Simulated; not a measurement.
# C₃H₇NSi: single points with varied inputs, part 2 of 2

Gaussian basis; the settings change from run to run. Earlier steps stand in the parts before.

### 9 B2GP-PLYP/def2-SVPD

Options: multiplicity 3, atoms shaken by 0.15 Å, relativity set to none, the search for lower states set to light.

Input file in.yaml:

```yaml
crystal:
  periodic: [false, false, false]
  atoms:
    - {symbol: C, position_ang: [-1.585524, 1.183543, 1.011726]}
    - {symbol: Si, position_ang: [0.199520, 0.718410, -0.006067]}
    - {symbol: C, position_ang: [0.180814, -0.786817, -0.418703]}
    - {symbol: N, position_ang: [-0.127235, -1.781602, -0.971028]}
    - {symbol: C, position_ang: [1.323808, -1.607297, -1.295567]}
    - {symbol: H, position_ang: [-2.190940, 0.652114, 0.418121]}
    - {symbol: H, position_ang: [-1.709011, 2.121739, 1.502268]}
    - {symbol: H, position_ang: [-1.689686, 0.152732, 1.740802]}
    - {symbol: H, position_ang: [0.421867, 1.854192, -0.557368]}
    - {symbol: H, position_ang: [1.173890, 1.176019, 1.489538]}
    - {symbol: H, position_ang: [1.739501, -1.580821, -2.082686]}
    - {symbol: H, position_ang: [1.951149, -2.422562, -0.653224]}
basis:
  gaussian: {orbitals: def2-SVPD}
magnetization: {spin_polarized: true, initial_magnetization: 2}
hamiltonian: {xc: {name: B2GP-PLYP}, pseudopotentials: {relativity: none}}
scf: {lower_state_search: light}
output: {forces: true}
```

Run with:

```bash
$ dft run in.yaml --threads 4 --pin off --events-out ev --progress --plain --max-ram 10444MiB
```

The program printed:

```text
Functional definition: B2GP-PLYP
  name "B2GP-PLYP"
  cite "Karton, Tarnopolsky, Lamère, Schatz & Martin, J. Phys. Chem. A 112, 12868 (2008) doi:10.1021/jp801805p"
  cite "Becke, Phys. Rev. A 38, 3098 (1988) doi:10.1103/PhysRevA.38.3098"
  cite "Lee, Yang & Parr, Phys. Rev. B 37, 785 (1988) doi:10.1103/PhysRevB.37.785"
  parameter a = 0.65
  parameter c = 0.36
  exchange = (1 - a)*b88_x + a*exact_x
  correlation = (1 - c)*lyp_c + c*(mp2_os + mp2_ss)
1587 factors; integrals over basis functions are off by at most 9.5e-4 eV
mean field evaluation 1: about -12552.3726 eV, gradient 2.6e1 eV
mean field evaluation 2: about -12552.4430 eV, gradient 2.6e1 eV
mean field evaluation 4: about -12556.0749 eV, gradient 4.1e0 eV
mean field evaluation 8: about -12556.2588 eV, gradient 7.6e-1 eV
mean field evaluation 16: about -12556.2973 eV, gradient 2.2e-2 eV
mean field evaluation 32: about -12556.2974 eV, gradient 1.4e-5 eV
mean field -12556.29735145 eV, -461.4354167019 hartree, gradient 8.9e-6 eV, S^2 2.031404; 0 other end points of the search recorded, 0 dependent functions left out
9 core orbitals not correlated: weight in the atoms' cores, before any rotation towards them, 1.000 or more for the frozen orbitals, at most 0.000 for the correlated occupied ones
reference -12556.29749778 eV, -461.4354220792 hartree; 15, 13 occupied and 136, 138 virtual orbitals, 1587 factors
second order -21.56523292 eV of doubles, -0.00000000 eV of singles
the calculation of the forces begins
Total energy: -12564.06098163 eV, -461.7207248484 hartree
Atom 0 at    -1.585524     1.183543     1.011726 Å, force     4.156492    -4.946830     2.562095 eV/Å
Atom 1 at     0.199520     0.718410    -0.006067 Å, force    -0.999835     7.493016    10.420613 eV/Å
Atom 2 at     0.180814    -0.786817    -0.418703 Å, force     2.417464    -0.271673     1.212070 eV/Å
Atom 3 at    -0.127235    -1.781602    -0.971028 Å, force    -0.985697    -8.458108    -5.697826 eV/Å
Atom 4 at     1.323808    -1.607297    -1.295567 Å, force    -5.019684    -5.426687    14.451382 eV/Å
Atom 5 at    -2.190940     0.652114     0.418121 Å, force    -3.871914    -0.229714    -3.364200 eV/Å
Atom 6 at    -1.709011     2.121739     1.502268 Å, force    -0.351987     0.629175     0.025404 eV/Å
Atom 7 at    -1.689686     0.152732     1.740802 Å, force     0.930341     3.174244    -0.601158 eV/Å
Atom 8 at     0.421867     1.854192    -0.557368 Å, force     1.217677     4.762725    -3.631080 eV/Å
Atom 9 at     1.173890     1.176019     1.489538 Å, force    -0.861967    -1.100072    -2.154623 eV/Å
Atom 10 at     1.739501    -1.580821    -2.082686 Å, force     4.757274     1.974357   -12.252618 eV/Å
Atom 11 at     1.951149    -2.422562    -0.653224 Å, force    -1.388164     2.399566    -0.970059 eV/Å
Dipole moment:     0.197356    -0.255451    -0.473000 e Å
```

It took 16 s on 4 threads of Arm Neoverse V2, shared host; peak memory 0.93 GiB.

Largest force 16.232 eV/Å, dipole 2.75 D, ⟨S²⟩ 2.031.

### 10 revPBE0/6-31G

This run has unrestricted orbitals, a grid of angular degree 47.

Input file in.yaml:

```yaml
crystal:
  periodic: [false, false, false]
  atoms:
    - {symbol: C, position_ang: [-1.550038, 1.005119, 0.950406]}
    - {symbol: Si, position_ang: [0.196717, 0.938388, 0.311920]}
    - {symbol: C, position_ang: [0.529250, -0.721966, -0.465578]}
    - {symbol: N, position_ang: [-0.052079, -1.812903, -0.694340]}
    - {symbol: C, position_ang: [1.374989, -1.696503, -1.151189]}
    - {symbol: H, position_ang: [-2.261346, 0.849730, 0.136672]}
    - {symbol: H, position_ang: [-1.758161, 1.973904, 1.409938]}
    - {symbol: H, position_ang: [-1.714349, 0.226565, 1.698153]}
    - {symbol: H, position_ang: [0.455149, 1.958402, -0.737794]}
    - {symbol: H, position_ang: [1.201695, 1.109733, 1.393498]}
    - {symbol: H, position_ang: [1.540874, -1.619619, -2.221935]}
    - {symbol: H, position_ang: [2.114299, -2.266249, -0.595553]}
basis:
  gaussian: {orbitals: 6-31G, final_grid: {core_spheres: 20, valence_spheres: 16, degree: 47}}
magnetization: {spin_polarized: true, initial_magnetization: 0}
hamiltonian: {xc: {name: revPBE0}}
```

Same command.

The program printed:

```text
Functional definition: revPBE0
  name "revPBE0"
  cite "Zhang & Yang, Phys. Rev. Lett. 80, 890 (1998) doi:10.1103/PhysRevLett.80.890"
  cite "Adamo & Barone, J. Chem. Phys. 110, 6158 (1999) doi:10.1063/1.478522"
  cite "Perdew, Burke & Ernzerhof, Phys. Rev. Lett. 77, 3865 (1996) doi:10.1103/PhysRevLett.77.3865"
  parameter a = 0.25
  parameter kappa = 1.245
  parameter beta = 0.06672455060314922
  exchange = (1 - a)*pbe_x(kappa = kappa, mu = beta*pi^2/3) + a*exact_x
  correlation = pbe_c(beta = beta)
877 factors; integrals over basis functions are off by at most 2.2e-4 eV
mean field evaluation 1: about -12579.0185 eV, gradient 3.2e1 eV
mean field evaluation 2: about -12576.6014 eV, gradient 3.8e1 eV
mean field evaluation 4: about -12583.9084 eV, gradient 1.6e0 eV
mean field evaluation 8: about -12584.1607 eV, gradient 1.4e-1 eV
mean field evaluation 16: about -12584.1608 eV, gradient 1.9e-5 eV
mean field -12584.16080378 eV, -462.4593796883 hartree, gradient 1.9e-5 eV, S^2 0.000000; 0 other end points of the search recorded, 0 dependent functions left out
reference -12584.16083403 eV, -462.4593807999 hartree; 23, 23 occupied and 40, 40 virtual orbitals, 877 factors
Total energy: -12584.16083403 eV, -462.4593807999 hartree
```

It took 1.9 s on 4 threads of Arm Neoverse V2, shared host.

⟨S²⟩ 0.000.

### 11 All runs side by side

```
                level  charge  multiplicity               geometry  functions  energy (eV)   time
rPW86-PBE/def2-mTZVPP       1             2                relaxed        143   -12602.124  9.5 s
        B3LYP/pcseg-2       0             1                relaxed        252   -12594.405  3.6 s
  B97M-V/x2c-TZVPPall       0             1                relaxed        264   -12609.330  9.5 s
 PBE-QIDH/aug-pcseg-2       0             1  relaxed, point charge        395   -12580.811   20 s
    wPBEh/aug-pcseg-2       0             1                 shaken        395   -12582.114   52 s
      BHLYP/def2-TZVP      -1             2                relaxed        203   -12588.810  5.5 s
     rPW86-PBE/6-31G*       0             3                relaxed         93   -12605.190    7 s
  B2GP-PLYP/def2-SVPD       0             3                 shaken        160   -12564.061   16 s
        revPBE0/6-31G       0             1                relaxed         63   -12584.161  1.9 s
```

### 12 Results

This closing draws on all 2 parts.

| quantity | value |
| --- | --- |
| runs | 9 |
| quickest | revPBE0/6-31G, 1.9 s |
| slowest | wPBEh/aug-pcseg-2, 52 s |
| spread of total energies, same state and geometry | 25.2 eV |
| dipole, same state and geometry | 1.82 to 2.02 D |

Run time spans a factor of 28, from revPBE0/6-31G to wPBEh/aug-pcseg-2. The jobs differ in tasks and options as well as level. Total energies at one charge and spin differ by 25 eV between levels, so only differences within one level mean anything. Some of these runs are scalar-relativistic and others not, which shifts the totals of all-electron atoms past neon by several eV an atom and more; core potentials, where a basis has them, take the core out of the total altogether. At the PBE0-D4/def2-TZVP geometry and in the same state, the sound runs without point charges leave forces up to 0.47 eV/Å (B3LYP/pcseg-2).
